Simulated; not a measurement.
# Be3CdSe: from a guess to a relaxed structure, part 3 of 4

The task: take a trial cell of Be3CdSe to zero force and stress.

DFT PBE, scalar-relativistic, plane waves, PAW. Earlier steps stand in the parts before.

**4. Coarse relaxation, continued**

The end of the coarse run is made exact in the group found at a tolerance of 0.06 Å and reduced to its primitive cell.

input.yaml

```yaml
crystal:
  lattice:
    - [3.3078658438, 0.0, 0.0]
    - [0.0, 3.3078658438, 0.0]
    - [0.0, 0.0, 6.6764550217]
  atoms:
    - { symbol: Be, position: [0.5, 0.0, 0.2736901189] }
    - { symbol: Be, position: [0.0, 0.5, 0.2736901189] }
    - { symbol: Be, position: [0.0, 0.0, 0.5181129252] }
    - { symbol: Cd, position: [0.0, 0.0, 0.9540294508] }
    - { symbol: Se, position: [0.5, 0.5, 0.5886794062] }
basis:
  ecutwfc: 420
kpoints:
  mp_grid: { grid: [6, 6, 4] }
hamiltonian:
  xc: pbe
scf:
  occupations: { method: gaussian, width: 0.1 }
  lower_state_search: "off"
output:
  forces: true
  stress: true
  eigenvalues: true
relax:
  adjacent_minimum: "off"
  f_tol: 0.04
  max_steps: 70
  cell: { stress_tol: 0.4 }
```

Command:

```sh
$ dft run input.yaml --threads 1 --pin off --max-ram 2560MiB --backend cpu --events-out ev --progress --plain --runs-dir out
```

The log of the run:

```text
Warning: RAYON_NUM_THREADS=1 ignored (pool sized by the plan → 1); use --threads N
Engine: dft, x86_64-unknown-linux-gnu
Pseudopotentials: kind: paw
Pseudopotential: Be, paw, valence charge 2, recommended cutoff 420 eV (normal), Be.paw
Pseudopotential: Cd, paw, valence charge 20, recommended cutoff 420 eV (normal), Cd.paw
Pseudopotential: Se, paw, valence charge 16, recommended cutoff 420 eV (normal), Se.paw
Functional definition: PBE
  parameter kappa = 0.804
  parameter beta = 0.06672455060314922
  exchange = pbe_x(kappa = kappa, mu = beta*pi^2/3)
  correlation = pbe_c(beta = beta)
Crystal: 5 atoms, lattice volume = 73.054 Å³
Basis set: ecut = 420 eV, 1447 PW (Γ), exchange–correlation on 48×48×90 points (8 copies of the dense FFT grid, shifted against one another)
Bands: 26, of which v1, the nominal top of the filled ones, is band 21 counted from 1 (20 counted from 0)
Symmetry: 8 space group operations
Space group: P4mm (ITA 99), of the structure as read, at distance tolerance 4.2e-5 Å
k-points: 30 of 144 (time reversal used)
Non-local potential: Be, projectors of the file, l = 0: 2, l = 1: 2, l = 2: 1
Non-local potential: Cd, projectors of the file, l = 0: 3, l = 1: 2, l = 2: 2, l = 3: 1
Non-local potential: Se, projectors of the file, l = 0: 2, l = 1: 2, l = 2: 3, l = 3: 1
PAW form: soft (Blöchl's): semilocal exchange-correlation on the pseudo side does not see the compensation charge
PAW one-centre angular grid: Be, 110 points (default); XC on 64 Gauss nodes
PAW one-centre angular grid: Cd, 590 points (default); XC on 64 Gauss nodes
PAW one-centre angular grid: Se, 590 points (default); XC on 64 Gauss nodes
Initial density: superposition of atomic densities (neutral atoms: chi_scale 0, normalization atom), corrected by the library's trained network
Initial wavefunctions: pseudopotential atomic-orbital guess
Functional: x = pbe(κ = 0.804, μ = 0.2195149727645171), c = pbe(β = 0.06672455060314922)
SCF iter   1: F=—  HF=-13999.751172 eV  |F-HF|=—  |Δ(HF+E_count)|=         —  Δρ=6.10e-3  dr2=1.43e-1  ethr=1.77e-3  ⟨swp⟩=6.1  Hψ=3431  notcnv=0
preconditioner: auto → Kerker (q_TF=auto, 2.488 Å⁻¹)  [metal: Δε(μ)=0.052 eV  Ē_g=9.597 eV  σ=0.100 eV  W_gap=0.28  n_scr=16 (ndim 8)  ℏωp=21.3 eV  f_vac=0.000  D(μ)=3.50/eV (n_scr^D=38)]
SCF iter   2: F=—  HF=-13999.736392 eV  |F-HF|=—  |Δ(HF+E_count)|=   1.48e-2  Δρ=3.62e-3  dr2=5.05e-2  ethr=3.41e-4  ⟨swp⟩=1.0  Hψ=1020  notcnv=0
SCF iter   3: F=—  HF=-13999.727721 eV  |F-HF|=—  |Δ(HF+E_count)|=   8.67e-3  Δρ=7.88e-4  dr2=1.99e-3  ethr=1.20e-4  ⟨swp⟩=2.0  Hψ=840  notcnv=0
SCF iter   4: F=—  HF=-13999.727261 eV  |F-HF|=—  |Δ(HF+E_count)|=   4.60e-4  Δρ=3.71e-4  dr2=1.99e-4  ethr=4.75e-6  ⟨swp⟩=2.0  Hψ=1271  notcnv=0
SCF iter   5: F=—  HF=-13999.727222 eV  |F-HF|=—  |Δ(HF+E_count)|=   3.92e-5  Δρ=1.63e-4  dr2=3.17e-5  ethr=4.73e-7  ⟨swp⟩=2.0  Hψ=1271  notcnv=0
SCF iter   6: F=—  HF=-13999.727088 eV  |F-HF|=—  |Δ(HF+E_count)|=   1.34e-4  Δρ=6.38e-5  dr2=4.57e-6  ethr=7.55e-8  ⟨swp⟩=2.8  Hψ=1286  notcnv=0  defer=4
SCF iter   7: F=—  HF=-13999.727088 eV  |F-HF|=—  |Δ(HF+E_count)|=   1.68e-8  Δρ=2.79e-5  dr2=7.06e-7  ethr=1.09e-8  ⟨swp⟩=2.0  Hψ=1088  notcnv=0  defer=4
SCF iter   8: F=-13999.727088 eV  HF=-13999.727088 eV  |F-HF|=3.82e-8  |Δ(HF+E_count)|=   9.18e-8  Δρ=8.13e-6  dr2=8.77e-8  ethr=2.38e-10  ⟨swp⟩=5.5  Hψ=3472  notcnv=0
SCF 1 converged in 8 iterations: F = -13999.727088 eV  dr2 = 8.77e-8
relax step   1: F+E_penalty+E_count = -13999.72708758 eV  Δ(F+E_penalty+E_count) = +0.000e0 eV  max|allowed force component| = 2.597e-1 eV/Å  Δτ_max = 0.0000 Å  P = +0.614 GPa  Ω = 73.054 Å³  (8 SCF iters, dr2 threshold 1.00e-7 eV, accepted)
Crystal: 5 atoms, lattice volume = 72.407 Å³
Initial density: handed on by an earlier stage of this run
Initial wavefunctions: those handed on with the density
iter 1 solved again at ethr=8.60e-5 eV; its pass at ethr=3.10e-3 eV (dr2=3.61e-2 eV) is discarded
SCF iter   1: F=—  HF=-13999.747732 eV  |F-HF|=—  |Δ(HF+E_count)|=         —  Δρ=5.18e-3  dr2=3.79e-2  ethr=8.60e-5  ⟨swp⟩=1.0  Hψ=3937  notcnv=0
preconditioner: auto → Kerker (q_TF=auto, 2.492 Å⁻¹)  [metal: Δε(μ)=0.031 eV  Ē_g=9.515 eV  σ=0.100 eV  W_gap=0.17  n_scr=16 (ndim 8)  ℏωp=21.4 eV  f_vac=0.000  D(μ)=3.52/eV (n_scr^D=38)]
SCF iter   2: F=—  HF=-13999.742480 eV  |F-HF|=—  |Δ(HF+E_count)|=   5.25e-3  Δρ=2.76e-3  dr2=1.48e-2  ethr=8.60e-5  ⟨swp⟩=1.1  Hψ=783  notcnv=0
SCF iter   3: F=—  HF=-13999.739555 eV  |F-HF|=—  |Δ(HF+E_count)|=   2.92e-3  Δρ=5.29e-4  dr2=7.43e-4  ethr=3.53e-5  ⟨swp⟩=2.0  Hψ=1027  notcnv=0
SCF iter   4: F=—  HF=-13999.739449 eV  |F-HF|=—  |Δ(HF+E_count)|=   1.06e-4  Δρ=2.54e-4  dr2=5.82e-5  ethr=1.77e-6  ⟨swp⟩=2.1  Hψ=1261  notcnv=0
SCF iter   5: F=—  HF=-13999.739257 eV  |F-HF|=—  |Δ(HF+E_count)|=   1.91e-4  Δρ=8.01e-5  dr2=8.53e-6  ethr=1.39e-7  ⟨swp⟩=2.0  Hψ=1291  notcnv=0
SCF iter   6: F=—  HF=-13999.739259 eV  |F-HF|=—  |Δ(HF+E_count)|=   1.41e-6  Δρ=4.53e-5  dr2=1.74e-6  ethr=2.03e-8  ⟨swp⟩=2.0  Hψ=1286  notcnv=0
SCF iter   7: F=-13999.739259 eV  HF=-13999.739259 eV  |F-HF|=1.04e-8  |Δ(HF+E_count)|=   1.21e-7  Δρ=1.33e-5  dr2=2.01e-7  ethr=1.19e-9  ⟨swp⟩=5.0  Hψ=3314  notcnv=0
SCF 2 converged in 7 iterations: F = -13999.739259 eV  dr2 = 2.01e-7
relax step   2: F+E_penalty+E_count = -13999.73925857 eV  Δ(F+E_penalty+E_count) = -1.217e-2 eV  max|allowed force component| = 9.608e-2 eV/Å  Δτ_max = 0.0646 Å  P = +0.694 GPa  Ω = 72.407 Å³  energy of the carried Pulay correction = +1.485e-4 eV  (7 SCF iters, dr2 threshold 5.00e-7 eV, accepted)
Crystal: 5 atoms, lattice volume = 73.260 Å³
iter 1 solved again at ethr=2.61e-5 eV; its pass at ethr=3.10e-3 eV (dr2=1.10e-2 eV) is discarded
SCF iter   1: F=—  HF=-13999.749068 eV  |F-HF|=—  |Δ(HF+E_count)|=         —  Δρ=3.04e-3  dr2=1.07e-2  ethr=2.61e-5  ⟨swp⟩=1.2  Hψ=3822  notcnv=0
preconditioner: auto → Kerker (q_TF=auto, 2.487 Å⁻¹)  [metal: Δε(μ)=0.022 eV  Ē_g=9.495 eV  σ=0.100 eV  W_gap=0.12  n_scr=16 (ndim 8)  ℏωp=21.3 eV  f_vac=0.000  D(μ)=3.88/eV (n_scr^D=38)]
SCF iter   2: F=—  HF=-13999.746744 eV  |F-HF|=—  |Δ(HF+E_count)|=   2.32e-3  Δρ=1.44e-3  dr2=2.72e-3  ethr=2.54e-5  ⟨swp⟩=1.5  Hψ=804  notcnv=0
SCF iter   3: F=—  HF=-13999.746035 eV  |F-HF|=—  |Δ(HF+E_count)|=   7.09e-4  Δρ=3.51e-4  dr2=1.85e-4  ethr=6.48e-6  ⟨swp⟩=2.0  Hψ=1276  notcnv=0
SCF iter   4: F=—  HF=-13999.745894 eV  |F-HF|=—  |Δ(HF+E_count)|=   1.41e-4  Δρ=1.99e-4  dr2=3.53e-5  ethr=4.41e-7  ⟨swp⟩=2.0  Hψ=1283  notcnv=0
SCF iter   5: F=—  HF=-13999.745887 eV  |F-HF|=—  |Δ(HF+E_count)|=   6.30e-6  Δρ=3.51e-5  dr2=1.27e-6  ethr=8.41e-8  ⟨swp⟩=2.0  Hψ=886  notcnv=0
SCF iter   6: F=-13999.745887 eV  HF=-13999.745887 eV  |F-HF|=1.08e-7  |Δ(HF+E_count)|=   9.47e-8  Δρ=1.27e-5  dr2=1.27e-7  ethr=1.19e-9  ⟨swp⟩=5.0  Hψ=3311  notcnv=0
SCF 3 converged in 6 iterations: F = -13999.745887 eV  dr2 = 1.27e-7
relax step   3: F+E_penalty+E_count = -13999.74588707 eV  Δ(F+E_penalty+E_count) = -6.628e-3 eV  max|allowed force component| = 8.880e-2 eV/Å  Δτ_max = 0.0189 Å  P = +0.048 GPa  Ω = 73.260 Å³  energy of the carried Pulay correction = -4.727e-5 eV  (6 SCF iters, dr2 threshold 5.00e-7 eV, accepted)
[... 12 lines left out ...]
relax step   4: F+E_penalty+E_count = -13999.77494955 eV  Δ(F+E_penalty+E_count) = -2.906e-2 eV  max|allowed force component| = 1.479e-1 eV/Å  Δτ_max = 0.0680 Å  P = -0.833 GPa  Ω = 74.542 Å³  energy of the carried Pulay correction = -3.373e-4 eV  (7 SCF iters, dr2 threshold 5.00e-7 eV, accepted)
[... 13 lines left out ...]
relax step   5: F+E_penalty+E_count = -13999.81058608 eV  Δ(F+E_penalty+E_count) = -3.564e-2 eV  max|allowed force component| = 3.448e-1 eV/Å  Δτ_max = 0.1216 Å  P = -2.535 GPa  Ω = 76.397 Å³  energy of the carried Pulay correction = -7.479e-4 eV  (8 SCF iters, dr2 threshold 5.00e-7 eV, accepted)
[... 12 lines left out ...]
relax step   6: F+E_penalty+E_count = -13999.85822020 eV  Δ(F+E_penalty+E_count) = -4.763e-2 eV  max|allowed force component| = 2.250e-1 eV/Å  Δτ_max = 0.0420 Å  P = -1.385 GPa  Ω = 74.712 Å³  energy of the carried Pulay correction = -3.752e-4 eV  (7 SCF iters, dr2 threshold 5.00e-7 eV, accepted)
[... 12 lines left out ...]
relax step   7: F+E_penalty+E_count = -13999.86816920 eV  Δ(F+E_penalty+E_count) = -9.949e-3 eV  max|allowed force component| = 1.469e-1 eV/Å  Δτ_max = 0.0569 Å  P = +1.061 GPa  Ω = 72.046 Å³  energy of the carried Pulay correction = +2.322e-4 eV  (7 SCF iters, dr2 threshold 5.00e-7 eV, accepted)
[... 11 lines left out ...]
relax step   8: F+E_penalty+E_count = -13999.87520536 eV  Δ(F+E_penalty+E_count) = -7.036e-3 eV  max|allowed force component| = 5.523e-2 eV/Å  Δτ_max = 0.0383 Å  P = -0.173 GPa  Ω = 73.164 Å³  energy of the carried Pulay correction = -2.524e-5 eV  (6 SCF iters, dr2 threshold 5.00e-7 eV, accepted)
[... 10 lines left out ...]
relax step   9: F+E_penalty+E_count = -13999.87577058 eV  Δ(F+E_penalty+E_count) = -5.652e-4 eV  max|allowed force component| = 1.587e-2 eV/Å  Δτ_max = 0.0106 Å  P = -0.092 GPa  Ω = 73.127 Å³  energy of the carried Pulay correction = -1.669e-5 eV  (6 SCF iters, dr2 threshold 5.00e-7 eV, accepted)
Basis set: ecut = 420 eV, 1425 PW (Γ), exchange–correlation on 48×48×100 points (8 copies of the dense FFT grid, shifted against one another)
Initial wavefunctions: pseudopotential atomic-orbital guess (no wavefunctions were taken with the density)
iter 1 solved again at ethr=4.72e-7 eV; its pass at ethr=3.10e-3 eV (dr2=1.98e-4 eV) is discarded
SCF iter   1: F=—  HF=-13999.875213 eV  |F-HF|=—  |Δ(HF+E_count)|=         —  Δρ=4.99e-4  dr2=4.96e-6  ethr=4.72e-7  ⟨swp⟩=2.4  Hψ=5027  notcnv=0
preconditioner: auto → Kerker (q_TF=auto, 2.487 Å⁻¹)  [metal: Δε(μ)=0.023 eV  Ē_g=9.621 eV  σ=0.100 eV  W_gap=0.13  n_scr=16 (ndim 8)  ℏωp=21.3 eV  f_vac=0.000  D(μ)=2.89/eV (n_scr^D=26)]
SCF iter   2: F=—  HF=-13999.875784 eV  |F-HF|=—  |Δ(HF+E_count)|=   5.72e-4  Δρ=2.54e-4  dr2=1.29e-6  ethr=1.18e-8  ⟨swp⟩=2.0  Hψ=1014  notcnv=0
SCF iter   3: F=—  HF=-13999.876033 eV  |F-HF|=—  |Δ(HF+E_count)|=   2.48e-4  Δρ=6.45e-6  dr2=1.32e-8  ethr=3.07e-9  ⟨swp⟩=2.4  Hψ=1148  notcnv=0
SCF iter   4: F=—  HF=-13999.876033 eV  |F-HF|=—  |Δ(HF+E_count)|=   7.98e-8  Δρ=1.70e-6  dr2=4.36e-9  ethr=7.62e-12  ⟨swp⟩=4.2  Hψ=2856  notcnv=0
SCF iter   5: F=-13999.876033 eV  HF=-13999.876033 eV  |F-HF|=4.77e-10  |Δ(HF+E_count)|=  4.04e-10  Δρ=1.05e-6  dr2=1.71e-9  ethr=7.62e-12  ⟨swp⟩=3.9  Hψ=2422  notcnv=0
SCF 10 converged in 5 iterations: F = -13999.876033 eV  dr2 = 1.71e-9
relax step  10: F+E_penalty+E_count = -13999.87603277 eV  Δ(F+E_penalty+E_count) = -2.622e-4 eV  max|allowed force component| = 1.580e-2 eV/Å  Δτ_max = 0.0000 Å  P = -0.089 GPa  Ω = 73.127 Å³  stress off target by 1.32e-1 GPa  SCF on the basis re-selected at this cell (its energy is not comparable with the rows above)  (5 SCF iters)
basis re-selected at this cell: Δ(F+E_penalty+E_count) = -2.622e-4 eV, ΔP = +0.003 GPa vs the last step (what re-selecting the basis moved, of the pressure what is left beyond the Pulay correction that the steps carried, after the strain that the cell walked since its last selection, with what the two solves' SCF thresholds leave and, on support functions, any second-order correction that the steps lacked; it is no measure of the basis error at this ecutwfc). The dense FFT grid was sized anew with the basis: this SCF ran on 24×24×50 points, the steps before it on 24×24×45, so part of this shift can come from that change (see relax.cell in the input reference). This SCF's stress stands 1.32e-1 GPa from its target on what of the cell is left free (relax.cell.stress_tol is 4.00e-1 GPa) and its largest allowed force component is 1.58e-2 eV/Å (relax.f_tol is 4.00e-2 eV/Å): within both
SCF converged after 5 iterations
Free energy (F): -13999.876033 eV
Harris-Foulkes:  -13999.876033 eV  (|F-HF|=4.77e-10)
Internal energy: -13999.861581 eV  (E = F + TS)
E sigma→0 (E₀):  -13999.868807 eV
Entropy (-TS):   -0.014452 eV (-2.890 meV/atom)
Fermi energy:    9.996631 eV
--- Per-component energies (eV) ---
  E_band       = -813.218568
  E_kinetic    = 679.228471
  E_local      = -6876.616351  (includes V_loc(G=0)·N_el)
  E_nonlocal   = -549.485125
  E_hartree    = 3318.676178
  E_xc         = -337.955791
  E_vxc        = -379.356359  (∫ρ·V_xc dr)
  E_paw        = -6172.197437  (= ΣΔE_a)
  E_vpaw       = -324.340810  (= ΣTr[D̂ρ^β])
  E_aug_tail   = -0.000580  (compensation charges beyond the density's cutoff)
  E_ewald      = -4061.510946
  E_smearing   = -0.014452  (= −TS)
  E_closure    = -0.000000  (closes the sum)
  Σ components = -13999.876033   (vs F -13999.876033, Δ=0.00e0)
--- Forces (eV/Å), atoms counted from 1 ---
  atom   1  Be     0.00000000    -0.00000000    -0.00822663
  atom   2  Be    -0.00000000     0.00000000    -0.00822663
  atom   3  Be     0.00000000    -0.00000000    -0.00309814
  atom   4  Cd     0.00000000     0.00000000     0.00371661
  atom   5  Se     0.00000000     0.00000000     0.01578747
  max |Σ_I F_I| component: 4.73e-5 eV/Å
--- Stress (GPa, compression-positive) ---
       -0.131815      -0.000000      -0.000000
       -0.000000      -0.131815      -0.000000
       -0.000000      -0.000000      -0.003562
  P = ⅓ Tr σ = -0.0891 GPa (-0.891 kbar)
--- Band table (eV; the first three rows and the last of 30) ---
  k-point 0: bands = ["-92.9054", "-53.9647", "-53.9486", "-53.9486", "-38.1900", "-38.1856", "-38.1837", "-38.1824", "-38.1824", "-5.0858", "0.6531", "0.8554", "1.3232", "1.3232", "1.5536", "1.9005", "2.8178", "8.3587", "8.3587", "8.7790", "10.1859", "12.0972", "12.0972", "13.1289", "14.8693", "16.2825"]
  k-point 1: bands = ["-92.9054", "-53.9647", "-53.9486", "-53.9486", "-38.1900", "-38.1856", "-38.1838", "-38.1824", "-38.1824", "-5.0820", "0.6530", "0.8470", "1.3227", "1.3227", "1.4859", "1.5536", "3.6729", "7.2669", "8.3829", "8.3829", "11.5071", "11.9867", "11.9867", "13.2194", "14.8720", "16.4969"]
  k-point 2: bands = ["-92.9054", "-53.9647", "-53.9486", "-53.9486", "-38.1900", "-38.1856", "-38.1838", "-38.1824", "-38.1824", "-5.0782", "0.6530", "0.8329", "1.2633", "1.3221", "1.3221", "1.5536", "4.8451", "5.7861", "8.4078", "8.4078", "11.8816", "11.8816", "12.2037", "13.4487", "14.8748", "17.1013"]
  k-point 29: bands = ["-92.9041", "-53.9625", "-53.9620", "-53.9620", "-38.1890", "-38.1839", "-38.1839", "-38.1804", "-38.1803", "-2.3457", "0.8548", "0.9111", "0.9111", "1.2487", "1.7933", "4.0135", "4.0135", "5.9967", "6.8541", "8.8791", "9.0479", "9.0479", "9.1561", "12.0733", "12.0733", "12.9682"]
--- Relaxed structure (9 steps of the walk, 9 accepted, 1 SCFs on fresh bases) ---
  F+E_penalty+E_count = -13999.87603277 eV   max|allowed force component| = 1.580e-2 eV/Å   (the final SCF, on the basis selected at the relaxed cell)
  cell:  # Å, volume = 73.1266 Å³
    - [3.186166536570167, -2.666935553085643e-34, 2.1945069693961858e-32]
    - [-2.666935553085643e-34, 3.186166536570167, 0.0]
    - [4.429299061037335e-32, 0.0, 7.20341168690514]
  atoms:
    - { symbol: Be, position: [0.49999999999999994, -2.991958253548621e-67, 0.25712538104385124] }
    - { symbol: Be, position: [2.9286035400816315e-33, 0.49999999999999994, 0.25712538104385124] }
    - { symbol: Be, position: [-3.12656083702552e-33, 0.0, 0.5095581615570962] }
    - { symbol: Cd, position: [8.983767917188787e-33, 1.3177747429038154e-82, 0.9507502963924525] }
    - { symbol: Se, position: [0.49999999999999994, 0.49999999999999994, 0.6336427999627489] }
```

Run time: 49 s. Hardware: 1 thread of Intel Xeon at 2.70GHz, shared host; peak memory 0.39 GiB.

Step by step:

```csv
step,energy from step 1 (eV/cell),largest force component (eV/Å),pressure (GPa),volume (Å³)
1,0.0000,0.2597,0.61,73.05
2,-0.0122,0.0961,0.69,72.41
3,-0.0188,0.0888,0.05,73.26
4,-0.0479,0.1479,-0.83,74.54
5,-0.0835,0.3448,-2.54,76.40
6,-0.1311,0.2250,-1.39,74.71
7,-0.1411,0.1469,1.06,72.05
8,-0.1481,0.0552,-0.17,73.16
9,-0.1487,0.0159,-0.09,73.13
10,-0.1489,0.0158,-0.09,73.13
```

Step 1 is the start. Step 10 repeats the geometry before it on a plane-wave basis chosen anew for that cell, so its energy need not be comparable with the rows above.

|  | before | after | change |
| --- | --- | --- | --- |
| a (Å) | 3.308 | 3.186 | -3.7 % |
| b (Å) | 3.308 | 3.186 | -3.7 % |
| c (Å) | 6.676 | 7.203 | +7.9 % |
| volume (Å³/atom) | 14.61 | 14.63 | +0.1 % |
| shortest distance (Å) | 2.323 | 2.253 | -3.0 % |
| space group (0.01 Å) | P4mm | P4mm | same |

The run keeps the 8 symmetry operations of the start, so it could not have lowered the symmetry.

(Part 3 of 4 ends here.)
